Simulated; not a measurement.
**C: a line through an energy map**

One line of a two-coordinate grid on C (P6_3/mmc, No. 194; 4 atoms in the cell): amplitude of mode 10 (1264 cm⁻¹) is varied, at amplitude of mode 4 (527 cm⁻¹) = −0.015 Å.

A COD entry behind a cell of this session may itself be a prediction, so a difference from it is no test against experiment.

Program: an electronic-structure code. Level of theory: DFT PBE, scalar-relativistic, plane waves, PAW. These are calculated values, not measurements.

10 further runs of the same task are left out: 10 set aside as unsound or not needed.

## (1) The system as given

The structure is hexagonal, space group P6_3/mmc (No. 194). Conventional cell: a = 2.512 Å, b = 2.512 Å, c = 4.180 Å, α = 90.00°, β = 90.00°, γ = 120.00°. C (site symmetry 3m) has 4 C at 1.54 to 1.57 Å as nearest neighbours.

Structure file:

```cif
data_structure
_symmetry_space_group_name_H-M 'P 1'
_symmetry_Int_Tables_number 1
_cell_length_a 2.5116
_cell_length_b 2.5116
_cell_length_c 4.1803
_cell_angle_alpha 90.000
_cell_angle_beta 90.000
_cell_angle_gamma 120.000
_cell_volume 22.84
loop_
_atom_site_label
_atom_site_type_symbol
_atom_site_fract_x
_atom_site_fract_y
_atom_site_fract_z
_atom_site_occupancy
C1 C 0.33333 0.66667 0.06273 1
C2 C 0.66667 0.33333 0.56273 1
C3 C 0.33333 0.66667 0.43727 1
C4 C 0.66667 0.33333 0.93727 1
```

This cell was relaxed beforehand with the same method: volume 5.71 Å³/atom, gap on the mesh 3.36 eV.

## (2) What is varied

The energy is mapped over two normal modes frozen in (zone-centre modes of the cell shown).

- amplitude of mode 4 (527 cm⁻¹), largest displacement: 9 values from −0.060 to 0.060 Å
- amplitude of mode 10 (1264 cm⁻¹), largest displacement: 9 values from −0.060 to 0.060 Å

Nothing else is relaxed (the cell and all other modes fixed). Energies count from the relaxed high-symmetry cell. Points are written as (first, second).

The modes come from a phonon run on the reference cell, made beforehand.

Displacement patterns for an amplitude of 1 (Å):

```tsv
atom	x1	y1	z1	x2	y2	z2
C1	1.000	0.000	0.000	0.000	0.000	1.000
C2	-1.000	0.000	0.000	0.000	0.000	1.000
C3	-1.000	0.000	0.000	0.000	0.000	-1.000
C4	1.000	0.000	0.000	0.000	0.000	-1.000
```

## (3) Grid point (−0.015 Å, −0.060 Å)

Input file input.yaml:

```yaml
crystal:
  lattice:
    - [2.5116408682, 0.0, 0.0]
    - [-1.2558204341, 2.175144797, 0.0]
    - [0.0, 0.0, 4.1802948982]
  atoms:
    - { symbol: C, position: [0.3273611419, 0.6666666667, 0.0483783529] }
    - { symbol: C, position: [0.6726388581, 0.3333333333, 0.5483783529] }
    - { symbol: C, position: [0.3393055247, 0.6666666667, 0.4516216471] }
    - { symbol: C, position: [0.6606944753, 0.3333333333, 0.9516216471] }
basis:
  ecutwfc: 520.0
kpoints:
  mp_grid: { grid: [12, 12, 6] }
hamiltonian:
  xc: pbe
  pseudopotentials: { kind: paw, paw: { folder: soft_1 } }
scf:
  occupations: { method: gaussian, width: 0.05 }
output:
  forces: true
  stress: true
  eigenvalues: true
  write_density: true
  write_potential: true
  elf: true
  volumetric_format: npy
```

On the command line:

```
> dft run input.yaml --threads 1 --pin off --max-ram 2048MiB --backend cpu --events-out ev --progress --plain --runs-dir out
```

The log of the run, cut to the lines that bear on the results:

```text
Warning: RAYON_NUM_THREADS=1 ignored (pool sized by the plan → 1); use --threads N
[...]
Pseudopotentials: kind: paw
Pseudopotential: C, paw, valence charge 4, recommended cutoff 420 eV (normal), <dir>
Functional definition: PBE
[...]
Crystal: 4 atoms, lattice volume = 22.838 Å³
Basis set: ecut = 520 eV, 627 PW (Γ), exchange–correlation on 40×40×64 points (8 copies of the dense FFT grid, shifted against one another)
Bands: 12, of which v1, the nominal top of the filled ones, is band 8 counted from 1 (7 counted from 0)
Symmetry: 4 space group operations
Space group: C2221 (ITA 20), of the structure as read, at distance tolerance 2.8e-5 Å
k-points: 172 of 864 (time reversal used)
[...]
SCF iter   1: F=—  HF=-1003.830391 eV  |F-HF|=—  |Δ(HF+E_count)|=         —  Δρ=1.39e-1  dr2=3.12e0  ethr=3.10e-3  ⟨swp⟩=5.4  Hψ=11399  notcnv=0
[...]
SCF iter   6: F=-1002.697368 eV  HF=-1002.697368 eV  |F-HF|=2.70e-9  |Δ(HF+E_count)|=   1.59e-7  Δρ=4.99e-6  dr2=2.61e-9  ethr=6.25e-10  ⟨swp⟩=9.1  Hψ=14437  notcnv=0
[...]
SCF converged after 6 iterations
Free energy (F): -1002.697368 eV
[...]
E sigma→0 (E₀):  -1002.697368 eV
Fermi energy:    16.098096 eV
[...]
--- Forces (eV/Å), atoms counted from 1 ---
  atom   1  C      0.16568388     0.00092228     3.31978504
  atom   2  C     -0.16568388    -0.00092228     3.31978504
  atom   3  C     -0.16568388     0.00092228    -3.31978504
  atom   4  C      0.16568388    -0.00092228    -3.31978504
[...]
--- Stress (GPa, compression-positive) ---
        3.366604       0.000000       0.000000
        0.000000       3.439643       0.000000
        0.000000       0.000000      10.454501
  P = ⅓ Tr σ = 5.7536 GPa (57.536 kbar)
--- Band table (eV; the first three rows and the last of 172) ---
  k-point 0: bands = ["-8.2446", "-2.9950", "0.5704", "10.0673", "10.0686", "12.5223", "12.5259", "15.1114", "17.0848", "19.0837", "19.0850", "21.3272"]
[...]
```

It took 16 s on 1 thread of Arm Neoverse N1, shared host; peak memory 0.33 GiB.

Axes a, b and c in the maps are those of this run's conventional cell (a, b, c = 2.512, 4.350, 4.180 Å).

Density in a lattice plane of the grid's cell (edges 4.35 and 4.18 Å, at 0.006 of the third edge), which holds C.

Ten even steps from '0' (0.07 e/Å³) to '9' (1.88 e/Å³):
```
000134677777899888863210
000123344444578888753100
000011122222346887642100
000000011111235676431000
000000000001124565421000
000000011111235676431000
000011122222346887642100
000123344444578888753100
000134677777899888863210
001236888999999988863210
001236888899877777643100
000135788887544444332100
000124678864322222111000
000013467653211111000000
000012456542110000000000
000013467653211111000000
000124678864322222111000
000135788887544444332100
001236888899877777643100
001236898999999989863210
```
Columns run along the first of these edges and rows up along the second, over one cell in 24 and 20 even steps from the bottom left corner. Atoms in the plane (fractional): C at (0.33, 0.05), C at (0.67, 0.55), C at (0.33, 0.45), C at (0.67, 0.95).

ELF in the same plane.

Values, 12 rows by 12 columns:
```
0.03 0.13 0.44 0.59 0.49 0.72 0.86 0.47 0.05 0.33 0.49 0.15
0.02 0.05 0.16 0.26 0.27 0.34 0.54 0.69 0.70 0.66 0.41 0.09
0.01 0.03 0.05 0.06 0.06 0.09 0.33 0.78 0.91 0.79 0.38 0.06
0.02 0.05 0.16 0.26 0.28 0.34 0.54 0.69 0.70 0.66 0.41 0.09
0.03 0.12 0.44 0.59 0.50 0.72 0.86 0.47 0.06 0.33 0.48 0.15
0.04 0.18 0.56 0.44 0.09 0.63 0.94 0.63 0.09 0.44 0.56 0.18
0.03 0.15 0.48 0.33 0.06 0.47 0.86 0.72 0.50 0.59 0.44 0.12
0.02 0.09 0.41 0.66 0.70 0.69 0.54 0.34 0.28 0.26 0.16 0.05
0.01 0.06 0.38 0.79 0.91 0.78 0.33 0.09 0.06 0.06 0.05 0.03
0.02 0.09 0.41 0.66 0.70 0.69 0.54 0.34 0.27 0.26 0.16 0.05
0.03 0.15 0.49 0.33 0.05 0.47 0.86 0.72 0.49 0.59 0.44 0.13
0.04 0.18 0.56 0.44 0.08 0.63 0.94 0.63 0.08 0.44 0.56 0.18
```
Columns run along the first of these edges and rows up along the second, over one cell in 12 and 12 even steps from the bottom left corner. Atoms in the plane (fractional): C at (0.33, 0.05), C at (0.67, 0.55), C at (0.33, 0.45), C at (0.67, 0.95).

Both are smooth fields of the valence electrons: close to the nuclei they are not physical.

Maxima of ELF outside the ion cores: 0.94 on the C–C line, 0.8 Å from C.

On the map this point reads 0.441 eV.

## (4) Point (−0.015 Å, −0.045 Å)

Input file input.yaml:

```yaml
crystal:
  lattice:
    - [2.5116408682, 0.0, 0.0]
    - [-1.2558204341, 2.175144797, 0.0]
    - [0.0, 0.0, 4.1802948982]
  atoms:
    - { symbol: C, position: [0.3273611419, 0.6666666667, 0.0519666165] }
    - { symbol: C, position: [0.6726388581, 0.3333333333, 0.5519666165] }
    - { symbol: C, position: [0.3393055247, 0.6666666667, 0.4480333835] }
    - { symbol: C, position: [0.6606944753, 0.3333333333, 0.9480333835] }
basis:
  ecutwfc: 520.0
kpoints:
  mp_grid: { grid: [12, 12, 6] }
hamiltonian:
  xc: pbe
  pseudopotentials: { kind: paw, paw: { folder: soft_1 } }
scf:
  occupations: { method: gaussian, width: 0.05 }
output:
  forces: true
  stress: true
  eigenvalues: true
```

On the command line:

```
> dft run input.yaml --threads 1 --pin off --max-ram 2048MiB --backend cpu --events-out ev --progress --plain --runs-dir out
```

The log of the run, cut to the lines that bear on the results:

```text
Warning: RAYON_NUM_THREADS=1 ignored (pool sized by the plan → 1); use --threads N
[...]
[... 3 set-up lines as earlier in the session ...]
[...]
Crystal: 4 atoms, lattice volume = 22.838 Å³
Basis set: ecut = 520 eV, 627 PW (Γ), exchange–correlation on 40×40×64 points (8 copies of the dense FFT grid, shifted against one another)
Bands: 12, of which v1, the nominal top of the filled ones, is band 8 counted from 1 (7 counted from 0)
[... 2 set-up lines as earlier in the session ...]
k-points: 172 of 864 (time reversal used)
[...]
SCF iter   1: F=—  HF=-1003.999295 eV  |F-HF|=—  |Δ(HF+E_count)|=         —  Δρ=1.38e-1  dr2=3.10e0  ethr=3.10e-3  ⟨swp⟩=5.3  Hψ=11271  notcnv=0
[...]
SCF iter   6: F=-1002.877490 eV  HF=-1002.877490 eV  |F-HF|=1.11e-9  |Δ(HF+E_count)|=   1.48e-7  Δρ=4.36e-6  dr2=2.35e-9  ethr=5.44e-10  ⟨swp⟩=2.9  Hψ=8440  notcnv=0
[...]
SCF converged after 6 iterations
Free energy (F): -1002.877490 eV
[...]
E sigma→0 (E₀):  -1002.877490 eV
Fermi energy:    16.038838 eV
[...]
--- Forces (eV/Å), atoms counted from 1 ---
  atom   1  C      0.17348262     0.00097489     2.66431618
  atom   2  C     -0.17348262    -0.00097489     2.66431618
  atom   3  C     -0.17348262     0.00097489    -2.66431618
  atom   4  C      0.17348262    -0.00097489    -2.66431618
[...]
--- Stress (GPa, compression-positive) ---
        2.446028       0.000000       0.000000
        0.000000       2.522350       0.000000
        0.000000       0.000000       6.179238
  P = ⅓ Tr σ = 3.7159 GPa (37.159 kbar)
--- Band table (eV; the first three rows and the last of 172) ---
  k-point 0: bands = ["-8.2284", "-2.9160", "0.4257", "10.1674", "10.1687", "12.7508", "12.7547", "14.5912", "17.4865", "18.9561", "18.9573", "21.3722"]
[...]
```

Run time: 11 s. Hardware: 1 thread of Arm Neoverse N1, shared host; peak memory 0.33 GiB.

Energy on the map's scale: 0.261 eV.

## (5) Point (−0.015 Å, −0.030 Å)

Input file input.yaml:

```yaml
crystal:
  lattice:
    - [2.5116408682, 0.0, 0.0]
    - [-1.2558204341, 2.175144797, 0.0]
    - [0.0, 0.0, 4.1802948982]
  atoms:
    - { symbol: C, position: [0.3273611419, 0.6666666667, 0.0555548801] }
    - { symbol: C, position: [0.6726388581, 0.3333333333, 0.5555548801] }
    - { symbol: C, position: [0.3393055247, 0.6666666667, 0.4444451199] }
    - { symbol: C, position: [0.6606944753, 0.3333333333, 0.9444451199] }
basis:
  ecutwfc: 520.0
kpoints:
  mp_grid: { grid: [12, 12, 6] }
hamiltonian:
  xc: pbe
  pseudopotentials: { kind: paw, paw: { folder: soft_1 } }
scf:
  occupations: { method: gaussian, width: 0.05 }
output:
  forces: true
  stress: true
  eigenvalues: true
```

On the command line:

```
> dft run input.yaml --threads 1 --pin off --max-ram 2048MiB --backend cpu --events-out ev --progress --plain --runs-dir out
```

The log of the run, cut to the lines that bear on the results:

```text
Warning: RAYON_NUM_THREADS=1 ignored (pool sized by the plan → 1); use --threads N
[...]
[... 3 set-up lines as earlier in the session ...]
[...]
Crystal: 4 atoms, lattice volume = 22.838 Å³
Basis set: ecut = 520 eV, 627 PW (Γ), exchange–correlation on 40×40×64 points (8 copies of the dense FFT grid, shifted against one another)
Bands: 12, of which v1, the nominal top of the filled ones, is band 8 counted from 1 (7 counted from 0)
[... 2 set-up lines as earlier in the session ...]
k-points: 172 of 864 (time reversal used)
[...]
SCF iter   1: F=—  HF=-1004.126691 eV  |F-HF|=—  |Δ(HF+E_count)|=         —  Δρ=1.38e-1  dr2=3.08e0  ethr=3.10e-3  ⟨swp⟩=5.3  Hψ=11149  notcnv=0
[...]
the search or the solves at the SCF's close seem to have found levels that the self-consistency loop had missed (the run counts 1). By its estimate they hold under 1e-12 electrons; where the run keeps them, the occupations were computed again with them
[...]
SCF converged after 6 iterations
Free energy (F): -1003.014721 eV
[...]
E sigma→0 (E₀):  -1003.014721 eV
Fermi energy:    15.832443 eV
[...]
--- Forces (eV/Å), atoms counted from 1 ---
  atom   1  C      0.17928468     0.00103142     1.89048015
  atom   2  C     -0.17928468    -0.00103142     1.89048015
  atom   3  C     -0.17928468     0.00103142    -1.89048015
  atom   4  C      0.17928468    -0.00103142    -1.89048015
[...]
--- Stress (GPa, compression-positive) ---
        1.510097       0.000000       0.000000
        0.000000       1.588590       0.000000
        0.000000       0.000000       2.973221
  P = ⅓ Tr σ = 2.0240 GPa (20.240 kbar)
--- Band table (eV; the first three rows and the last of 172) ---
  k-point 0: bands = ["-8.2139", "-2.8318", "0.2649", "10.2649", "10.2663", "12.9907", "12.9947", "14.0719", "17.9137", "18.8139", "18.8151", "21.4231"]
[...]
```

It took 15 s on 1 thread of Arm Neoverse N1, shared host; peak memory 0.33 GiB.

Energy on the map's scale: 0.123 eV.

[end of part 1 of 2]
